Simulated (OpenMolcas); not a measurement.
**Cm⁶⁺ among point charges: CASSCF levels and susceptibility**

Aim: the splitting of the states of Cm⁶⁺ in the field of 6 point charges, its lowest levels with spin-orbit coupling and its magnetic susceptibility.

Program: OpenMolcas 26.06. Level of theory: state-averaged CASSCF, spin-orbit coupling by RASSI with atomic mean-field integrals. These are calculated values, not measurements, unless marked.

### 1 The atom as given

```
Species                           : Cm⁶⁺ (curium, Z = 96, 90 electrons)
Basis                             : ANO-RCC-VTZP [9s8p6d4f2g1h], 120 functions
Scalar Hamiltonian                : DKH2, point nucleus
Inactive shells                   : 1s 2s 2p 3s 3p 3d 4s 4p 4d 4f 5s 5p 5d 6s 6p
Active space                      : 4 electrons in 7 orbitals (5f)
Some configurations of this space : 5f⁴
Orbitals                          : optimised for the highest spin of each parity, averaged over all roots
```

Outer shells as boxes (Hund's rule):

5f4
```
5f [↑ ][↑ ][↑ ][↑ ][  ][  ][  ]
```

The ion sits among 6 point charges of -1 e arranged as an octahedron (Oh), 3.06 Å from the ion.

Each step is its own input file, run in one work folder so that later steps find the files of earlier ones. Labels, J, g values, rates, χT and fits are worked out afterwards by a script from the matrices that RASSI stores. The input lists half of the charges; inversion (Group=XYZ) makes the rest.

### 2 One- and two-electron integrals

a.inp

```
&GATEWAY
Coord
1

Cm 0.0 0.0 0.0
Basis=ANO-RCC-VTZP
Group=XYZ
NoMove
AngMom=0.0 0.0 0.0
AMFI
XField
3 Angstrom 0
3.060000 0.000000 0.000000 -1.000000
0.000000 3.060000 0.000000 -1.000000
0.000000 0.000000 3.060000 -1.000000
&SEWARD
```

The program printed:

```text
Basis set label: CM.ANO-RCC...9S8P6D4F2G1H.

      Electronic valence basis set:
      ------------------
      Associated Effective Charge  96.000000 au
      Associated Actual Charge     96.000000 au
      Nuclear Model: Point charge

      Shell  nPrim  nBasis  Cartesian Spherical Contaminant
         s      26       9        X
         p      23       8        X
         d      17       6                 X
         f      13       4                 X
         g       5       2                 X
         h       3       1                 X
                  Relativistic Douglas-Kroll-Hess integrals:
                    - DKH order of Hamiltonian: 2
                    - DKH order of Properties : 0
                  Atomic mean-field integrals
```

### 3 CASSCF: quintets of even parity, 35 roots

a.inp

```
&RASSCF
FileOrb=start.orb
Symmetry=1
Spin=5
nActEl=4 0 0
Inactive=21 22
Ras2=0 7
CIRoot=35 35 1
SDav=35
CIMx=300
Iter=120 100
PrWF=0.3
OrbListing=Nothing
MaxOrb=0
>>> COPY $Project.JobIph JOB001
```

start.orb holds the contracted functions of the basis, ordered by shell, or the orbitals of the step before.

The program printed (excerpt; [...] marks lines left out):

```text
[...]
      Number of active orbitals                  7
[...]
      Spin quantum number                      2.0
[...]
      Active orbitals                            0   7
[...]
      Number of CSFs                            35
      Number of root(s) required                35
[...]
      Convergence after  8 iterations
[...]
      Natural orbitals and occupation numbers for root  1
      sym 2:   0.566620   0.794425   0.501905   0.501905   0.501905   0.566620   0.566620
      Natural orbitals and occupation numbers for root  2
      sym 2:   0.782888   0.989540   0.576137   0.219989   0.427997   0.720402   0.283047
      Natural orbitals and occupation numbers for root  3
      sym 2:   0.644480   0.898234   0.805058   0.224109   0.399694   0.478612   0.549813
::    RASSCF root number  1 Total energy: -31190.21770689
::    RASSCF root number  2 Total energy: -31190.21766404
::    RASSCF root number  3 Total energy: -31190.21766404
[...]
::    RASSCF root number 27 Total energy: -31190.12247989
::    RASSCF root number 28 Total energy: -31190.12214086
::    RASSCF root number 29 Total energy: -31190.12214086
::    RASSCF root number 30 Total energy: -31190.12214086
```

### 4 Reference wave functions, triplets of even parity, 162 roots

a.inp

```
&RASSCF
FileOrb=start.orb
Symmetry=1
Spin=3
nActEl=4 0 0
Inactive=21 22
Ras2=0 7
CIRoot=162 162 1
SDav=210
CIMx=300
Iter=120 100
PrWF=0.3
OrbListing=Nothing
MaxOrb=0
CIOnly
>>> COPY $Project.JobIph JOB002
```

The program printed (excerpt; [...] marks lines left out):

```text
[...]
      Number of active orbitals                  7
[...]
      Spin quantum number                      1.0
[...]
      Active orbitals                            0   7
[...]
      Number of CSFs                           210
      Number of root(s) required               162
[...]
      Natural orbitals and occupation numbers for root  1
      sym 2:   0.598764   0.578007   0.553177   0.552554   0.554713   0.598712   0.564073
      Natural orbitals and occupation numbers for root  2
      sym 2:   0.553168   0.578007   0.554712   0.564072   0.552560   0.598721   0.598761
      Natural orbitals and occupation numbers for root  3
      sym 2:   0.552591   0.578007   0.598816   0.554627   0.598846   0.564031   0.553083
::    RASSCF root number  1 Total energy: -31190.14044354
::    RASSCF root number  2 Total energy: -31190.14044354
::    RASSCF root number  3 Total energy: -31190.14044354
[...]
::    RASSCF root number 27 Total energy: -31190.11280686
::    RASSCF root number 28 Total energy: -31190.11280686
::    RASSCF root number 29 Total energy: -31190.11280686
::    RASSCF root number 30 Total energy: -31190.11258374
```

CIOnly: the orbitals of an earlier block are kept, and only the CI is solved.

### 5 CASSCF: singlets of even parity, 162 roots

a.inp

```
&RASSCF
FileOrb=start.orb
Symmetry=1
Spin=1
nActEl=4 0 0
Inactive=21 22
Ras2=0 7
CIRoot=162 162 1
SDav=196
CIMx=300
Iter=120 100
PrWF=0.3
OrbListing=Nothing
MaxOrb=0
CIOnly
>>> COPY $Project.JobIph JOB003
```

The program printed (excerpt; [...] marks lines left out):

```text
[...]
      Number of active orbitals                  7
[...]
      Spin quantum number                      0.0
[...]
      Active orbitals                            0   7
[...]
      Number of CSFs                           196
      Number of root(s) required               162
[...]
      Natural orbitals and occupation numbers for root  1
      sym 2:   0.386350   0.536314   0.542919   0.392775   0.690855   0.675157   0.775630
      Natural orbitals and occupation numbers for root  2
      sym 2:   0.406435   0.754070   0.729366   0.422339   0.710159   0.504821   0.472810
      Natural orbitals and occupation numbers for root  3
      sym 2:   0.762874   0.387655   0.404134   0.649380   0.525360   0.696780   0.573817
::    RASSCF root number  1 Total energy: -31190.09374401
::    RASSCF root number  2 Total energy: -31190.09374401
::    RASSCF root number  3 Total energy: -31190.09374401
[...]
::    RASSCF root number 27 Total energy: -31190.06945734
::    RASSCF root number 28 Total energy: -31190.06928102
::    RASSCF root number 29 Total energy: -31190.06928102
::    RASSCF root number 30 Total energy: -31190.06928102
```

CIOnly: the orbitals of an earlier block are kept, and only the CI is solved.

### 6 State interaction with spin-orbit coupling

a.inp

```
&RASSI
NrOfJobIphs=3 35 102 31
1 2 3 4 5 6 7 8 9 10 11 12 13 14 15 16 17 18 19 20 21 22 23 24 25 26 27
28 29 30 31 32 33 34 35
1 2 3 4 5 6 7 8 9 10 11 12 13 14 15 16 17 18 19 20 21 22 23 24 25 26 27
28 29 30 31 32 33 34 35 36 37 38 39 40 41 42 43 44 45 46 47 48 49 50 51
52 53 54 55 56 57 58 59 60 61 62 63 64 65 66 67 68 69 70 71 72 73 74 75
76 77 78 79 80 81 82 83 84 85 86 87 88 89 90 91 92 93 94 95 96 97 98 99
100 101 102
1 2 3 4 5 6 7 8 9 10 11 12 13 14 15 16 17 18 19 20 21 22 23 24 25 26 27
28 29 30 31
IphNames
JOB001
JOB002
JOB003
EJob
SpinOrbit
DIPRint=1.0
SOCoupling=1000.0
Subsets=2
Property=9
'ANGMOM' 1 'ANGMOM' 2 'ANGMOM' 3 'MLTPL  1' 1 'MLTPL  1' 2 'MLTPL  1' 3
'AMFI' 1 'AMFI' 2 'AMFI' 3
SOProperty=3
'ANGMOM' 1 'ANGMOM' 2 'ANGMOM' 3
```

The program printed:

```text
SPIN-FREE ENERGIES:
  (Shifted by EMIN (a.u.) =     -31190.2177068916)

 SF State       Relative EMIN(au)   Rel lowest level(eV)    D:o, cm**(-1)      L_eff

     1             0.0000000000        0.0000000000              0.0000         6.0
     2             0.0000428538        0.0011661125              9.4053         6.0
     3             0.0000428538        0.0011661125              9.4053         6.0
     4             0.0000428538        0.0011661125              9.4053         6.0
     5             0.0000814224        0.0022156155             17.8701         6.0
     6             0.0000814224        0.0022156155             17.8701         6.0
     7             0.0000814224        0.0022156155             17.8701         6.0
     8             0.0003200874        0.0087100217             70.2511         6.0
     9             0.0003342044        0.0090941638             73.3494         6.0
    10             0.0003342044        0.0090941638             73.3494         6.0
    11             0.0003342044        0.0090941638             73.3494         6.0
    12             0.0003401192        0.0092551159             74.6475         6.0
    13             0.0003401192        0.0092551159             74.6475         6.0
    14             0.0603496907        1.6421987447          13245.2261         3.0
    15             0.0606166770        1.6494638103          13303.8228         3.0
    16             0.0606166770        1.6494638103          13303.8228         3.0
    17             0.0606166770        1.6494638103          13303.8228         3.0
    18             0.0606769243        1.6511032231          13317.0456         0.0
    19             0.0608636911        1.6561854057          13358.0362         3.0
    20             0.0608636911        1.6561854057          13358.0362         3.0
    21             0.0608636911        1.6561854057          13358.0362         3.0
    36             0.0772633485        2.1024428198          16957.3449         7.0
    37             0.0772633485        2.1024428198          16957.3449         7.0
    38             0.0772633485        2.1024428198          16957.3449         7.0
    39             0.0772733762        2.1027156852          16959.5457         7.0
    40             0.0772733762        2.1027156852          16959.5457         7.0
    41             0.0772733762        2.1027156852          16959.5457         7.0
    42             0.0773339275        2.1043633719          16972.8352         7.0
    43             0.0773618130        2.1051221745          16978.9554         7.0
    44             0.0773618130        2.1051221745          16978.9554         7.0
    45             0.0773618130        2.1051221745          16978.9554         7.0
    46             0.0773755020        2.1054946722          16981.9598         7.0
    47             0.0773755020        2.1054946722          16981.9598         7.0
    48             0.0773942557        2.1060049843          16986.0757         7.0
    49             0.0773942557        2.1060049843          16986.0757         7.0
    50             0.0773942557        2.1060049843          16986.0757         7.0
    22             0.0949016713        2.5824060339          20828.5093         4.0
    24             0.0950889678        2.5875026296          20869.6161         4.0
    25             0.0950889678        2.5875026296          20869.6161         4.0
    23             0.0950889678        2.5875026296          20869.6161         4.0
Eigenvalues of complex Hamiltonian:
   -----------------------------------
  (Shifted by EMIN (a.u.) =     -31190.2177068916)

 SO State       Relative EMIN(au)   Rel lowest level(eV)    D:o, cm**(-1)     J-value

     1            -0.0856860088        0.0000000002              0.0000         3.0
     2            -0.0856860088        0.0000000001              0.0000         3.0
     3            -0.0856860088        0.0000000000              0.0000         3.5
     4            -0.0854734258        0.0057846800             46.6566         2.8
     5            -0.0854734257        0.0057846803             46.6566         3.5
     6            -0.0854168000        0.0073255458             59.0845         2.2
     7            -0.0854168000        0.0073255457             59.0845         3.4
     8            -0.0854168000        0.0073255461             59.0845         3.8
     9            -0.0853390052        0.0094424485             76.1585         3.2
    10            -0.0526922368        0.8978062745           7241.2960         3.5
    11            -0.0526922368        0.8978062743           7241.2960         4.2
    12            -0.0526922368        0.8978062742           7241.2960         4.2
    13            -0.0526720572        0.8983553896           7245.7249         3.5
    14            -0.0526720572        0.8983553893           7245.7249         4.5
    15            -0.0525772359        0.9009356068           7266.5357         3.7
    16            -0.0525772359        0.9009356067           7266.5357         3.7
    17            -0.0525772359        0.9009356072           7266.5357         4.6
    18            -0.0525313918        0.9021830902           7276.5974         3.5
    19            -0.0525313918        0.9021830905           7276.5974         3.5
    20            -0.0525313918        0.9021830905           7276.5974         4.8
    21            -0.0235702521        1.6902558477          13632.8328         4.8
    22            -0.0235550812        1.6906686701          13636.1624         4.7
    23            -0.0235550812        1.6906686699          13636.1624         4.9
    24            -0.0235550812        1.6906686699          13636.1624         4.9
    25            -0.0235371197        1.6911574259          13640.1045         5.6
    26            -0.0235371197        1.6911574265          13640.1045         4.4
    27            -0.0235371197        1.6911574266          13640.1045         4.4
    28            -0.0234793672        1.6927289531          13652.7797         4.8
    29            -0.0234560103        1.6933645245          13657.9060         5.7
    30            -0.0234560104        1.6933645240          13657.9060         2.3
    31            -0.0234560103        1.6933645246          13657.9060         5.7
    32            -0.0234494128        1.6935440525          13659.3540         4.6
    33            -0.0234494128        1.6935440528          13659.3540         5.1
    34            -0.0017152868        2.2849597511          18429.4433         5.4
    35            -0.0017152868        2.2849597509          18429.4433         6.0
    36            -0.0017152868        2.2849597511          18429.4433         5.4
    37            -0.0017011531        2.2853443479          18432.5453         5.4
    38            -0.0017011531        2.2853443481          18432.5453         5.8
    39            -0.0016926616        2.2855754145          18434.4089         4.2
    40            -0.0016926616        2.2855754143          18434.4089         6.2
    41            -0.0016926616        2.2855754143          18434.4089         6.2
Weights of the five most important spin-orbit-free states for each spin-orbit state.

 SO State  Total energy (au)           Spin-free states, spin, and weights
 -------------------------------------------------------------------------------------------------------
    1        -0.085686       7 2.0  0.1820    1 2.0  0.1364    2 2.0  0.1337    3 2.0  0.1138    4 2.0  0.1098
    2        -0.085686       6 2.0  0.1470    1 2.0  0.1364    3 2.0  0.1280    4 2.0  0.1238    2 2.0  0.1055
    3        -0.085686       5 2.0  0.1470    1 2.0  0.1364    4 2.0  0.1237    2 2.0  0.1181    3 2.0  0.1155
    4        -0.085473      10 2.0  0.1516    8 2.0  0.1302    3 2.0  0.0798    1 2.0  0.0776    9 2.0  0.0638
    5        -0.085473      11 2.0  0.1371    8 2.0  0.1302    9 2.0  0.0928    1 2.0  0.0776    4 2.0  0.0759
    6        -0.085417      10 2.0  0.2230   12 2.0  0.1130    8 2.0  0.0995   13 2.0  0.0676    6 2.0  0.0652
    7        -0.085417       9 2.0  0.2228   12 2.0  0.1491    8 2.0  0.0995    6 2.0  0.0773    5 2.0  0.0573
    8        -0.085417      11 2.0  0.2770   13 2.0  0.1718    8 2.0  0.0995    7 2.0  0.0818    5 2.0  0.0607
    9        -0.085339      13 2.0  0.1700   12 2.0  0.1700   11 2.0  0.1217   10 2.0  0.1217    9 2.0  0.1217
   10        -0.052692       7 2.0  0.1587    6 2.0  0.1505    4 2.0  0.1166    2 2.0  0.1095    5 2.0  0.1071
   11        -0.052692       3 2.0  0.2128    7 2.0  0.1563    5 2.0  0.1501    6 2.0  0.1099   11 2.0  0.0883
   12        -0.052692       5 2.0  0.1591    6 2.0  0.1559    4 2.0  0.1550    2 2.0  0.1277    7 2.0  0.1013
```

These steps took 66 s in all on 1 thread, shared host.

States without spin-orbit coupling:

```
state  degeneracy  E (cm-1)  free-ion L (%)
  5A1           1         0         I (100)
  5T1           3         9         I (100)
  5T2           3        18         I (100)
  5A2           1        70         I (100)
  5T2           3        73         I (100)
   5E           2        75         I (100)
  5A2           1     13245         F (100)
  5T2           3     13304         F (100)
  5A1           1     13317         S (100)
  5T1           3     13358         F (100)
  3T1           3     16957         K (100)
  3T2           3     16960         K (100)
  3A2           1     16973         K (100)
  3T2           3     16979         K (100)
   3E           2     16982         K (100)
  3T1           3     16986         K (100)
  5A1           1     20829         G (100)
  5T1           3     20870         G (100)
   5E           2     20900         G (100)
  5T2           3     20974         G (100)
  3T1           3     21522         H (100)
   3E           2     21535         H (100)
  3T2           3     21610         H (100)
  3T1           3     21636         H (100)
```

With spin-orbit coupling:

| E (cm-1) | Degeneracy | Label | 2S+1 | J | abs mJ (%) |
| --- | --- | --- | --- | --- | --- |
| 0.0 | 3 | T2 | 5 | 4.00 | 3 (58) |
| 46.7 | 2 | E | 5 | 4.00 | 2 (50) |
| 59.1 | 3 | T1 | 5 | 4.00 | 1 (58) |
| 76.2 | 1 | A1 | 5 | 4.00 | 0 (58) |
| 7241 | 3 | T1 | 5 | 5.00 | 3 (58) |
| 7246 | 2 | E | 5 | 5.00 | 2 (50) |
| 7267 | 3 | T2 | 5 | 5.00 | 2 (33) |
| 7277 | 3 | T1 | 5 | 5.00 | 5 (35) |
| 13633 | 1 | A1 | 5 | 6.00 | 4 (87) |
| 13636 | 3 | T1 | 5 | 6.00 | 4 (33) |
| 13640 | 3 | T2 | 5 | 6.00 | 5 (40) |
| 13653 | 1 | A2 | 5 | 6.00 | 2 (69) |
| 13658 | 3 | T2 | 5 | 6.00 | 1 (54) |
| 13659 | 2 | E | 5 | 6.00 | 0 (44) |
| 18429 | 3 | T1 | 5 | 7.00 | 5 (55) |
| 18433 | 2 | E | 5 | 7.00 | 4 (50) |
| 18434 | 3 | T2 | 5 | 7.00 | 3 (49) |
| 18438 | 1 | A2 | 5 | 7.00 | 2 (54) |
| 18449 | 3 | T2 | 5 | 7.00 | 7 (33) |
| 18450 | 3 | T1 | 5 | 7.00 | 7 (34) |
| 19207 | 3 | T1 | 5 | 1.00 | 1 (67) |
| 19328 | 2 | E | 5 | 2.09 | 0 (48) |
| 19951 | 3 | T2 | 5 | 2.14 | 1 (62) |
| 20704 | 3 | T1 | 3 | 4.00 | 1 (58) |

The table of states holds 24 of 71 computed; the rest, higher up, is left out.

Powder χT (cm³ K/mol): 0.67 at 2 K, 0.70 at 5 K, 0.75 at 10 K, 0.85 at 20 K, 0.98 at 50 K, 1.03 at 100 K, 1.04 at 150 K, 1.04 at 200 K, 1.05 at 250 K, 1.05 at 300 K.

Stevens parameters of the J = 4 multiplet, 76 cm⁻¹ wide (cm⁻¹): B40 = 2.422e-02, B44 = 1.211e-01, B60 = 2.948e-05, B64 = -6.191e-04.

Orbitals of the lowest block (energies include the constant potential of the surroundings):

```
shell     space  energy (hartree)  mean occupation  ⟨r²⟩ (bohr²)
   1s  inactive        -4727.8521            2.000      0.000203
   2s  inactive         -908.5696            2.000       0.00336
   2p  inactive         -751.9943            6.000       0.00305
   3s  inactive         -237.5140            2.000        0.0219
   3p  inactive         -193.7257            6.000        0.0237
   3d  inactive         -154.6839           10.000        0.0201
   4s  inactive          -65.3351            2.000         0.101
   4p  inactive          -50.7561            6.000         0.117
   4d  inactive          -35.7850           10.000         0.128
   4f  inactive          -20.6341           14.000         0.124
   5s  inactive          -16.9382            2.000         0.425
   5p  inactive          -12.1850            6.000         0.531
   5d  inactive           -6.9084           10.000         0.720
   5f      RAS2                              4.000          1.31
   6s  inactive           -4.0601            2.000          1.89
   6p  inactive           -2.6434            6.000          2.58
```

### 7 What came out

```
                                            quantity                            value
                                              method                           CASSCF
                              spin-free ground state  5A1, 1-fold in its orbital part
first state of the same spin within the active space                 5T1 at 9.41 cm⁻¹
                                        lowest level                        3-fold T2
                                          next level                        46.7 cm⁻¹
                                         χT at 300 K                   1.05 cm³ K/mol
                           effective moment at 300 K                          2.90 μB
```

What this shows: The spin-free ground state (5A1) comes to 100 % from free-ion I terms and keeps the highest spin of the shell. The triplets, singlets rest on orbitals optimised for another spin in at least one step, which raises them against the optimised states. Not all states of the active space went into the spin-orbit step. High states of lower spin are left out of the spin-orbit mixing, so the order of close 5f levels may be wrong. This is an electrostatic model: the charges have no orbitals.
